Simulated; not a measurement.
# GeH₄S₂: single points with varied inputs, part 2 of 2

Gaussian basis; the settings change from run to run.

## 7. BLYP/pcseg-2

This run has atoms shaken by 0.08 Å, D3(BJ) with three-body dispersion, high accuracy.

The input, in.yaml:

```yaml
crystal:
  periodic: [false, false, false]
  atoms:
    - {symbol: S, position_ang: [-1.104790, -2.045505, -0.027164]}
    - {symbol: S, position_ang: [-1.370021, 0.078061, 0.485751]}
    - {symbol: Ge, position_ang: [0.587689, 0.890148, 0.175785]}
    - {symbol: H, position_ang: [-1.263356, -1.932889, -1.295782]}
    - {symbol: H, position_ang: [0.989099, 0.490965, -1.302470]}
    - {symbol: H, position_ang: [0.445456, 2.242771, 0.639177]}
    - {symbol: H, position_ang: [1.712237, 0.051308, 1.284444]}
basis:
  gaussian: {orbitals: pcseg-2}
hamiltonian: {xc: {name: BLYP}, dispersion: d3bjatm}
accuracy: high
```

On the command line:

```
dft run in.yaml --threads 2 --pin off --events-out ev --progress --plain --max-ram 4352MiB
```

The log of the run:

```text
Functional definition: BLYP
  name "BLYP"
  cite "Becke, Phys. Rev. A 38, 3098 (1988) doi:10.1103/PhysRevA.38.3098"
  cite "Lee, Yang & Parr, Phys. Rev. B 37, 785 (1988) doi:10.1103/PhysRevB.37.785"
  parameter beta = 0.0042
  parameter a = 0.04918
  parameter b = 0.132
  parameter c = 0.2533
  parameter d = 0.349
  exchange = b88_x(beta = beta)
  correlation = lyp_c(a = a, b = b, c = c, d = d)
2819 factors; integrals over basis functions are off by at most 2.9e-8 eV
mean field evaluation 1: about -78256.1644 eV, gradient 2.7e1 eV
mean field evaluation 2: about -78256.7515 eV, gradient 2.4e1 eV
mean field evaluation 4: about -78257.7396 eV, gradient 2.4e0 eV
mean field evaluation 8: about -78257.7371 eV, gradient 1.9e-1 eV
mean field evaluation 16: about -78257.7372 eV, gradient 7.7e-4 eV
mean field evaluation 32: about -78257.7372 eV, gradient 2.7e-8 eV
mean field -78257.73717389 eV, -2875.9187961408 hartree, gradient 2.7e-8 eV, S^2 0.000000; 0 other end points of the search recorded, 0 dependent functions left out
reference -78257.73722888 eV, -2875.9187981618 hartree; 34, 34 occupied and 133, 133 virtual orbitals, 2819 factors
Total energy: -78258.14470600 eV, -2875.9337726697 hartree
```

Wall time 21 s (2 threads of Intel Xeon at 2.50GHz, shared host); peak memory 0.58 GiB.

## 8. r2SCANh/def2-TZVPD

The input, in.yaml:

```yaml
crystal:
  periodic: [false, false, false]
  atoms:
    - {symbol: S, position_ang: [-1.085225, -1.965066, 0.002530]}
    - {symbol: S, position_ang: [-1.418340, -0.000600, 0.518770]}
    - {symbol: Ge, position_ang: [0.646691, 0.803268, 0.233174]}
    - {symbol: H, position_ang: [-1.318008, -1.861572, -1.319993]}
    - {symbol: H, position_ang: [1.035965, 0.649871, -1.244506]}
    - {symbol: H, position_ang: [0.585733, 2.285835, 0.635240]}
    - {symbol: H, position_ang: [1.614585, 0.020363, 1.129084]}
basis:
  gaussian: {orbitals: def2-TZVPD}
hamiltonian: {xc: {name: r2SCANh}}
output: {forces: true}
```

Same command.

The log of the run:

```text
Functional definition: r2SCANh
  name "r2SCANh"
  cite "Bursch, Neugebauer, Ehlert & Grimme, J. Chem. Phys. 156, 134105 (2022) doi:10.1063/5.0086040"
  cite "Furness, Kaplan, Ning, Perdew & Sun, J. Phys. Chem. Lett. 11, 8208 (2020) doi:10.1021/acs.jpclett.0c02405"
  cite "Furness, Kaplan, Ning, Perdew & Sun, J. Phys. Chem. Lett. 11, 9248 (2020) doi:10.1021/acs.jpclett.0c03077"
  parent r2scan
  parameter a = 0.1
  parameter k0 = 0.174
  parameter k1 = 0.065
  parameter a1 = 4.9479
  exchange = (1 - a)*r2scan_x(k0 = k0, k1 = k1, a1 = a1) + a*exact_x
  correlation = r2scan_c
1196 factors; their error is unknown
mean field evaluation 1: about -78252.6570 eV, gradient 1.9e1 eV
mean field evaluation 2: about -78252.8146 eV, gradient 2.0e1 eV
mean field evaluation 4: about -78253.2190 eV, gradient 9.4e-1 eV
mean field evaluation 8: about -78253.3228 eV, gradient 1.1e-1 eV
mean field evaluation 16: about -78253.3228 eV, gradient 6.9e-5 eV
mean field -78253.32280533 eV, -2875.7565710884 hartree, gradient 6.9e-5 eV, S^2 0.000000; 0 other end points of the search recorded, 0 dependent functions left out
the calculation of the forces begins
reference -78253.32282545 eV, -2875.7565718279 hartree; 34, 34 occupied and 148, 148 virtual orbitals, 1196 factors
Total energy: -78253.32282545 eV, -2875.7565718279 hartree
Atom 0 at    -1.085225    -1.965066     0.002530 Å, force    -0.010042    -0.041920    -0.045126 eV/Å
Atom 1 at    -1.418340    -0.000600     0.518770 Å, force     0.018992     0.049591     0.014672 eV/Å
Atom 2 at     0.646691     0.803268     0.233174 Å, force     0.065868     0.040187    -0.007499 eV/Å
Atom 3 at    -1.318008    -1.861572    -1.319993 Å, force     0.005742    -0.014537     0.025013 eV/Å
Atom 4 at     1.035965     0.649871    -1.244506 Å, force    -0.024077     0.006331     0.086471 eV/Å
Atom 5 at     0.585733     2.285835     0.635240 Å, force     0.001414    -0.083108    -0.021278 eV/Å
Atom 6 at     1.614585     0.020363     1.129084 Å, force    -0.057898     0.043457    -0.052253 eV/Å
Dipole moment:     0.211476     0.109331    -0.192244 e Å
```

Wall time 18 s (2 threads of Intel Xeon at 2.50GHz, shared host); peak memory 0.55 GiB.

Largest force 0.090 eV/Å, dipole 1.47 D.

## 9. wB97M-V/6-31G

Set apart from the defaults: atoms shaken by 0.08 Å, density fitting with cc-pVTZ-jkfit, finite nuclei, high accuracy.

The input, in.yaml:

```yaml
crystal:
  periodic: [false, false, false]
  atoms:
    - {symbol: S, position_ang: [-1.115680, -1.947118, -0.017721]}
    - {symbol: S, position_ang: [-1.431330, -0.024159, 0.569841]}
    - {symbol: Ge, position_ang: [0.647525, 0.708454, 0.218851]}
    - {symbol: H, position_ang: [-1.247809, -1.874134, -1.256120]}
    - {symbol: H, position_ang: [1.117387, 0.580563, -1.283856]}
    - {symbol: H, position_ang: [0.632193, 2.237533, 0.526483]}
    - {symbol: H, position_ang: [1.650236, -0.049417, 1.294084]}
basis:
  gaussian: {orbitals: 6-31G, fitting: {mean_field: cc-pVTZ-jkfit}, nuclear_model: gaussian}
hamiltonian: {xc: {name: wB97M-V}}
accuracy: high
output: {forces: true}
```

The command is unchanged.

The log of the run:

```text
Functional definition: wB97M-V
  name "wB97M-V"
  cite "Mardirossian & Head-Gordon, J. Chem. Phys. 144, 214110 (2016) doi:10.1063/1.4952647"
  cite "Becke, J. Chem. Phys. 107, 8554 (1997) doi:10.1063/1.475007"
  cite "Vydrov & Van Voorhis, J. Chem. Phys. 133, 244103 (2010) doi:10.1063/1.3521275"
  # Of w^i u^j: cxij and so on, Table III.
  parameter omega = 0.3/bohr
  parameter cx = 0.15
  parameter cx01 = 1.007
  parameter cx10 = 0.259
  parameter css00 = 0.443
  parameter css04 = -1.437
  parameter css10 = -4.535
  parameter css20 = -3.390
  parameter css43 = 4.278
  parameter cos00 = 1.000
  parameter cos10 = 1.358
  parameter cos20 = 2.924
  parameter cos21 = -8.812
  parameter cos60 = -1.390
  parameter cos61 = 9.142
  parameter b = 6.0
  parameter c = 0.01
  gx(w, u) = 1 - cx + cx01*u + cx10*w
  gss(w, u) = css00 + css04*u^4 + css10*w + css20*w^2 + css43*w^4*u^3
  gos(w, u) = cos00 + cos10*w + (cos20 + cos21*u)*w^2 + (cos60 + cos61*u)*w^6
  exchange = spin_sum(e_x_unif_sr(omega)*gx(b97_w, b97_u_x)) + cx*exact_x_sr(omega) + exact_x_lr(omega)
  correlation = spin_sum(e_c_pw_mod_same_spin*gss(b97_w, b97_u_same))
      + integral(e_c_pw_mod_opposite_spin*gos(b97_w_opposite, b97_u_opposite)) + vv10(b, c)
569 factors; integrals over basis functions are off by at most 2.6e-2 eV
569 factors; integrals over basis functions are off by at most 9.0e-7 eV
mean field evaluation 1: about -78235.5544 eV, gradient 1.4e1 eV
mean field evaluation 2: about -78236.1378 eV, gradient 9.3e0 eV
mean field evaluation 4: about -78236.2348 eV, gradient 2.7e-1 eV
mean field evaluation 8: about -78236.2368 eV, gradient 2.0e-2 eV
mean field evaluation 16: about -78236.2368 eV, gradient 7.7e-6 eV
mean field -78236.23684288 eV, -2875.1286735498 hartree, gradient 9.6e-8 eV, S^2 0.000000; 0 other end points of the search recorded, 0 dependent functions left out
the calculation of the forces begins
reference -78236.23684761 eV, -2875.1286737236 hartree; 34, 34 occupied and 29, 29 virtual orbitals, 569 factors
Total energy: -78236.23684761 eV, -2875.1286737236 hartree
Atom 0 at    -1.115680    -1.947118    -0.017721 Å, force     0.893428    -4.257998     3.151155 eV/Å
Atom 1 at    -1.431330    -0.024159     0.569841 Å, force    -1.168264     3.261955     0.889027 eV/Å
Atom 2 at     0.647525     0.708454     0.218851 Å, force     2.208987     0.685483     0.609374 eV/Å
Atom 3 at    -1.247809    -1.874134    -1.256120 Å, force    -0.547460     0.345690    -4.161411 eV/Å
Atom 4 at     1.117387     0.580563    -1.283856 Å, force    -0.337328    -0.243646     0.703464 eV/Å
Atom 5 at     0.632193     2.237533     0.526483 Å, force    -0.057609    -0.430105     0.009593 eV/Å
Atom 6 at     1.650236    -0.049417     1.294084 Å, force    -0.991753     0.638621    -1.201203 eV/Å
Dipole moment:     0.333623     0.191165    -0.385860 e Å
```

Wall time 41 s (2 threads of Intel Xeon at 2.50GHz, shared host); peak memory 0.45 GiB.

Largest force 5.372 eV/Å, dipole 2.62 D.

## 10. wB97/ANO-RCC-VTZP

This run has high accuracy, the search for lower states set to off.

The input, in.yaml:

```yaml
crystal:
  periodic: [false, false, false]
  atoms:
    - {symbol: S, position_ang: [-1.085225, -1.965066, 0.002530]}
    - {symbol: S, position_ang: [-1.418340, -0.000600, 0.518770]}
    - {symbol: Ge, position_ang: [0.646691, 0.803268, 0.233174]}
    - {symbol: H, position_ang: [-1.318008, -1.861572, -1.319993]}
    - {symbol: H, position_ang: [1.035965, 0.649871, -1.244506]}
    - {symbol: H, position_ang: [0.585733, 2.285835, 0.635240]}
    - {symbol: H, position_ang: [1.614585, 0.020363, 1.129084]}
basis:
  gaussian: {orbitals: ANO-RCC-VTZP}
hamiltonian: {xc: {name: wB97}}
accuracy: high
scf: {lower_state_search: off}
```

Same command.

The log of the run:

```text
Functional definition: wB97
  name "wB97"
  cite "Chai & Head-Gordon, J. Chem. Phys. 128, 084106 (2008) doi:10.1063/1.2834918"
  cite "Becke, J. Chem. Phys. 107, 8554 (1997) doi:10.1063/1.475007"
  parameter omega = 0.4/bohr
  parameter cx1 = 1.13116
  parameter cx2 = -2.74915
  parameter cx3 = 12.0900
  parameter cx4 = -5.71642
  parameter css1 = -2.55352
  parameter css2 = 11.8926
  parameter css3 = -26.9452
  parameter css4 = 17.0927
  parameter cos1 = 3.99051
  parameter cos2 = -17.0066
  parameter cos3 = 1.07292
  parameter cos4 = 8.88211
  # The coefficients of nought are those of the uniform gas.
  exchange = spin_sum(e_x_unif_sr(omega)*poly(b97_u_x, 1, cx1, cx2, cx3, cx4)) + exact_x_lr(omega)
  correlation = spin_sum(e_c_pw_same_spin*poly(b97_u_same, 1, css1, css2, css3, css4))
      + integral(e_c_pw_opposite_spin*poly(b97_u_opposite, 1, cos1, cos2, cos3, cos4))
these checks for a lower state are left out or cut short: stability, starts, cluster_reference, orbital_swaps, neighbouring_geometries, increment
3131 factors; integrals over basis functions are off by at most 4.2e-9 eV
808 factors; integrals over basis functions are off by at most 1.9e-9 eV
mean field evaluation 1: about -78913.3449 eV, gradient 1.8e1 eV
mean field evaluation 2: about -78913.8284 eV, gradient 1.8e1 eV
mean field evaluation 4: about -78914.0512 eV, gradient 7.8e-1 eV
mean field evaluation 8: about -78914.0550 eV, gradient 5.6e-2 eV
mean field evaluation 16: about -78914.0551 eV, gradient 9.9e-5 eV
mean field -78914.05506675 eV, -2900.0380338353 hartree, gradient 6.3e-8 eV, S^2 0.000000; 0 other end points of the search recorded, 0 dependent functions left out
reference -78914.05506492 eV, -2900.0380337681 hartree; 34, 34 occupied and 133, 133 virtual orbitals, 3131 factors
Total energy: -78914.05506492 eV, -2900.0380337681 hartree
Relativity: scalar
Checks for a lower state left out: stability, starts, cluster_reference, orbital_swaps, neighbouring_geometries, increment
```

Run time: 5.2 min. Hardware: 2 threads of Intel Xeon at 2.50GHz, shared host; peak memory 0.8 GiB.

## 11. The runs in one table

```csv
level,charge,multiplicity,geometry,functions,energy (eV),time
BHLYP/STO-3G,0,1,relaxed,40,-77365.276,2.8 s
RPBE/6-31G,0,1,shaken,63,-78237.773,6.5 s
LC-wPBE/def2-SVP,0,1,relaxed,88,-78226.797,4.6 s
wB97M-V/def2-TZVPP,0,1,shaken,188,-78250.611,45 s
BLYP/def2-mTZVP,1,2,scaled,92,-78243.194,17 s
BLYP/pcseg-2,0,1,shaken,167,-78258.145,21 s
r2SCANh/def2-TZVPD,0,1,relaxed,182,-78253.323,18 s
wB97M-V/6-31G,0,1,shaken,63,-78236.237,41 s
wB97/ANO-RCC-VTZP,0,1,relaxed,167,-78914.055,5.2 min
```

## 12. Summary of results

What follows sums up all 2 parts.

| quantity | value |
| --- | --- |
| runs | 9 |
| quickest | BHLYP/STO-3G, 2.8 s |
| slowest | wB97/ANO-RCC-VTZP, 5.2 min |
| spread of total energies, same state and geometry | 1548.8 eV |
| dipole, same state and geometry | 1.28 to 1.86 D |

In words: Run time spans a factor of 112, from BHLYP/STO-3G to wB97/ANO-RCC-VTZP. The jobs differ in tasks and options as well as level. The totals spread over 1549 eV; they can't be compared across methods or bases. Some of these runs are scalar-relativistic and others not, which shifts the totals of all-electron atoms past neon by eV; core potentials, where a basis has them, take the core out of the total altogether. At the PBE0-D4/def2-TZVP geometry and in the same state, runs without warnings or point charges leave forces up to 2.32 eV/Å (BHLYP/STO-3G), against 5.4 eV/Å where the atoms were moved. At that geometry and state the dipole changes by 46 % between the lowest and highest value.
